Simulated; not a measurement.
# CaBiAu4: varying the input, part 2 of 2

The task: vary one input for CaBiAu4 at random, run each variation, and where one fails, undo its changes one group at a time.

DFT PBE, scalar-relativistic, plane waves, PAW for the reference; the trials change it, as their inputs show.

These settings were drawn at random to show what each does; none of the numbers is a converged property of the crystal.

The input of step 2, to which the differences refer:

```yaml
crystal:
  lattice:
    - [0.0, 3.99789697, 3.99789697]
    - [3.99789697, 0.0, 3.99789697]
    - [3.99789697, 3.99789697, 0.0]
  atoms:
    - { symbol: Ca, position: [0.75, 0.75, 0.75] }
    - { symbol: Bi, position: [0.0, 0.0, 0.0] }
    - { symbol: Au, position: [0.37538324, 0.87385028, 0.37538324] }
    - { symbol: Au, position: [0.37538324, 0.37538324, 0.37538324] }
    - { symbol: Au, position: [0.87385028, 0.37538324, 0.37538324] }
    - { symbol: Au, position: [0.37538324, 0.37538324, 0.87385028] }
basis:
  ecutwfc: 420
kpoints:
  mp_grid: { grid: [4, 4, 4] }
hamiltonian:
  xc: pbe
scf:
  occupations: { method: gaussian, width: 0.1 }
output:
  forces: true
  stress: true
  eigenvalues: true
```

**9. Trial 6**

input.yaml: that of step 2 with these lines changed.

```diff
@@ -20,2 +20,3 @@
   occupations: { method: gaussian, width: 0.1 }
+  max_iter: 64
 output:
@@ -24 +25,4 @@
   eigenvalues: true
+magnetization:
+  spin_polarized: true
+  initial_magnetization: 105
```

The run is started by

```console
$ dft run input.yaml --threads 1 --pin off --max-ram 1331MiB --backend cpu --events-out ev --progress --plain --runs-dir out
```

Standard output:

```text
Warning: RAYON_NUM_THREADS=1 ignored (pool sized by the plan → 1); use --threads N
Engine: dft, aarch64-unknown-linux-gnu
Pseudopotentials: kind: paw
Pseudopotential: Ca, paw, valence charge 10, recommended cutoff 420 eV (normal), Ca.paw
Pseudopotential: Bi, paw, valence charge 15, recommended cutoff 420 eV (normal), Bi.paw
Pseudopotential: Au, paw, valence charge 19, recommended cutoff 420 eV (normal), Au.paw
Functional definition: PBE
  parameter kappa = 0.804
  parameter beta = 0.06672455060314922
  exchange = pbe_x(kappa = kappa, mu = beta*pi^2/3)
  correlation = pbe_c(beta = beta)
Crystal: 6 atoms, lattice volume = 127.798 Å³
Basis set: ecut = 420 eV, 2445 PW (Γ), exchange–correlation on 80×80×80 points (8 copies of the dense FFT grid, shifted against one another)
Bands: 124, of which v1, the nominal top of the filled ones, is band 51 counted from 1 (50 counted from 0)
Symmetry: 24 space group operations
Space group: F-43m (ITA 216), of the structure as read, at distance tolerance 5.0e-5 Å
Magnetic group: BNS 216.74 (UNI 1576), of the structure as read, at distance tolerance 5.0e-5 Å
k-points: 8 of 64 (time reversal used)
Non-local potential: Ca, projectors of the file, l = 0: 3, l = 1: 2, l = 2: 2
Non-local potential: Bi, projectors of the file, l = 0: 2, l = 1: 2, l = 2: 2, l = 3: 2
Non-local potential: Au, projectors of the file, l = 0: 3, l = 1: 2, l = 2: 2, l = 3: 1
PAW form: soft (Blöchl's): semilocal exchange-correlation on the pseudo side does not see the compensation charge
PAW one-centre angular grid: Ca, 110 points (default); XC on 64 Gauss nodes
PAW one-centre angular grid: Bi, 590 points (default); XC on 64 Gauss nodes
PAW one-centre angular grid: Au, 590 points (default); XC on 64 Gauss nodes
Initial density: superposition of atomic densities (chi_scale 0.1, normalization cell, long waves kept (reshape's long-wave potential 0.00 eV rms))
Starting moments: Σ|m| = 105 μB on 6 of 6 sites
Initial wavefunctions: pseudopotential atomic-orbital guess
Functional: x = pbe(κ = 0.804, μ = 0.2195149727645171), c = pbe(β = 0.06672455060314922)
SCF iter   1: F=—  HF=-66638.322886 eV  |F-HF|=—  |Δ(HF+E_count)|=         —  Δρ=8.11e-1 (↑8.11e-1 ↓6.37e-1)  dr2=3.52e2  dr2_m=5.91e2  M=19.757 μB ∫|m|=19.799 μB  β_m=0.30  ethr=3.10e-3  ⟨swp⟩=11.6  Hψ=12873  notcnv=0  defer=50
preconditioner: auto → Kerker (q_TF=auto, 2.623 Å⁻¹)  [metal: Δε(μ)=0.031 eV  Ē_g=24.750 eV  σ=0.100 eV  W_gap=0.17  n_scr=50 (ndim 8)  ℏωp=25.2 eV  f_vac=0.000  D(μ)=7.30/eV (n_scr^D=64)]
spin=Collinear: Kerker preconditioning applied to the charge; magnetization (m = ρ↑ − ρ↓) channel mixes plain (no charge-response kernel on spin).
SCF iter   2: F=—  HF=-66691.169443 eV  |F-HF|=—  |Δ(HF+E_count)|=    5.28e1  Δρ=5.92e-1 (↑5.92e-1 ↓5.38e-1)  dr2=1.63e1  dr2_m=3.73e2  M=8.968 μB ∫|m|=9.157 μB  β_m=0.30  ethr=3.10e-3  ⟨swp⟩=4.0  Hψ=4964  notcnv=0  defer=320
SCF iter   3: F=—  HF=-66747.339940 eV  |F-HF|=—  |Δ(HF+E_count)|=    5.62e1  Δρ=4.37e-1 (↑4.27e-1 ↓4.37e-1)  dr2=1.37e0  dr2_m=2.18e2  M=4.364 μB ∫|m|=4.821 μB  β_m=0.30  ethr=3.10e-3  ⟨swp⟩=2.4  Hψ=3240  notcnv=0  defer=320
SCF iter   4: F=—  HF=-66779.200381 eV  |F-HF|=—  |Δ(HF+E_count)|=    3.19e1  Δρ=3.23e-1 (↑3.08e-1 ↓3.23e-1)  dr2=1.54e0  dr2_m=1.17e2  M=2.953 μB ∫|m|=3.347 μB  β_m=0.30  ethr=1.36e-3  ⟨swp⟩=2.5  Hψ=3537  notcnv=0  defer=320
SCF iter   5: F=—  HF=-66795.395563 eV  |F-HF|=—  |Δ(HF+E_count)|=    1.62e1  Δρ=2.32e-1 (↑2.32e-1 ↓2.25e-1)  dr2=1.32e-1  dr2_m=6.11e1  M=2.106 μB ∫|m|=2.557 μB  β_m=0.30  ethr=1.36e-3  ⟨swp⟩=3.4  Hψ=3784  notcnv=0  defer=320
SCF iter   6: F=—  HF=-66803.924725 eV  |F-HF|=—  |Δ(HF+E_count)|=    8.53e0  Δρ=1.72e-1 (↑1.66e-1 ↓1.72e-1)  dr2=2.34e-1  dr2_m=3.34e1  M=1.063 μB ∫|m|=1.626 μB  β_m=0.30  ethr=1.31e-4  ⟨swp⟩=2.1  Hψ=3282  notcnv=0  defer=318
Mixer restart at iter 6: flushing history
spin-set hold released at iteration 6 (site moments contracting): the magnetisation degrees of freedom join the quasi-Newton model from the next iteration; the mixer history was flushed
SCF iter   7: F=—  HF=-66808.443628 eV  |F-HF|=—  |Δ(HF+E_count)|=    4.52e0  Δρ=1.23e-1 (↑1.19e-1 ↓1.23e-1)  dr2=1.50e-1  dr2_m=1.71e1  M=0.999 μB ∫|m|=1.305 μB  β_m=0.65  ethr=1.31e-4  ⟨swp⟩=2.0  Hψ=2847  notcnv=0  defer=318
SCF iter   8: F=—  HF=-66813.211704 eV  |F-HF|=—  |Δ(HF+E_count)|=    4.77e0  Δρ=4.71e-3 (↑4.71e-3 ↓3.51e-3)  dr2=1.07e-2  dr2_m=1.85e-2  M=0.058 μB ∫|m|=0.141 μB  β_m=0.75  ethr=1.31e-4  ⟨swp⟩=2.2  Hψ=3431  notcnv=0  defer=323
SCF iter   9: F=—  HF=-66813.228338 eV  |F-HF|=—  |Δ(HF+E_count)|=   1.66e-2  Δρ=1.16e-3 (↑1.16e-3 ↓1.03e-3)  dr2=2.82e-3  dr2_m=1.18e-3  M=0.011 μB ∫|m|=0.057 μB  β_m=0.88  ethr=1.06e-5  ⟨swp⟩=2.0  Hψ=2389  notcnv=0  defer=323
SCF iter  10: F=—  HF=-66813.230732 eV  |F-HF|=—  |Δ(HF+E_count)|=   2.39e-3  Δρ=2.70e-4 (↑2.70e-4 ↓2.36e-4)  dr2=4.31e-4  dr2_m=2.22e-5  M=-0.001 μB ∫|m|=0.012 μB  β_m=0.91  ethr=2.80e-6  ⟨swp⟩=2.0  Hψ=2129  notcnv=0  defer=323
Error: SIGTERM received: cancelled by the caller after 10 completed SCF iterations
```

It took 46 s on 1 thread of an Arm CPU, shared host.

It was stopped at the time limit.

The trial was not followed further.

**10. Trial 7**

input.yaml: that of step 2 with these lines changed.

```diff
@@ -19,3 +19,4 @@
 scf:
-  occupations: { method: gaussian, width: 0.1 }
+  occupations: { method: fixed }
+  max_iter: 53
 output:
```

The run is started by

```console
$ dft run input.yaml --threads 1 --pin off --max-ram 1331MiB --backend cpu --events-out ev --progress --plain --runs-dir out
```

Standard output:

```text
Error: inconsistent input (scf.occupations.method, magnetization): a σ = 0 step fill (method: fixed, or a smearing width below the step floor) cannot realise an odd electron count (101) without a locked total moment — the per-k integer fill puts the same N_el/2 bands in each spin channel; set magnetization.spin_polarized: true with magnetization.spin_locking.lock_magnetization: hard and an odd magnetization.initial_magnetization (the unpaired electron then fills one channel), or use a smearing method with a finite width, such as fermi_dirac
```

It took 0.11 s on 1 thread, shared host; peak memory 0.09 GiB.

The program refuses the input.

With the occupations set back no drawn change is left, and the reference run shows that this converges.

**11. Summary of the trials**

This closing draws on all 2 parts.

```
trial                                                                                                                        keys drawn  first outcome         set back  last run, energy against the reference (per atom)  its CPU time
    1                                                                           the dispersion correction, the k-points, the functional      converged             none                                                n/a          22 s
    2                                                                 the wavefunction cutoff, the SCF limits, the k-points, the mixing      converged             none                                            1.69 eV         2.8 s
    3                                                  the band count, the structure, the wavefunction cutoff, the k-points, the mixing      converged             none                                           49.1 meV          11 s
    4  the charge, the wavefunction cutoff, the SCF limits, the k-points, the occupations, the density cutoff, the task, the functional        refused         the task                                                n/a         2.8 s
    5                                                                                       the search for lower states, the functional      converged             none                                                n/a         9.5 s
    6                                                                                                                 the spin settings        timeout             none                                                n/a          46 s
    7                                                                                                                   the occupations        refused  the occupations                                                n/a         0.1 s
```

Of the 7 drawn inputs in this table 4 converged at once. Energies (at zero smearing) are compared only where functional, U, dispersion, potentials, charge, fields and number of atoms are the reference's. Settings here are deliberately varied, not converged.
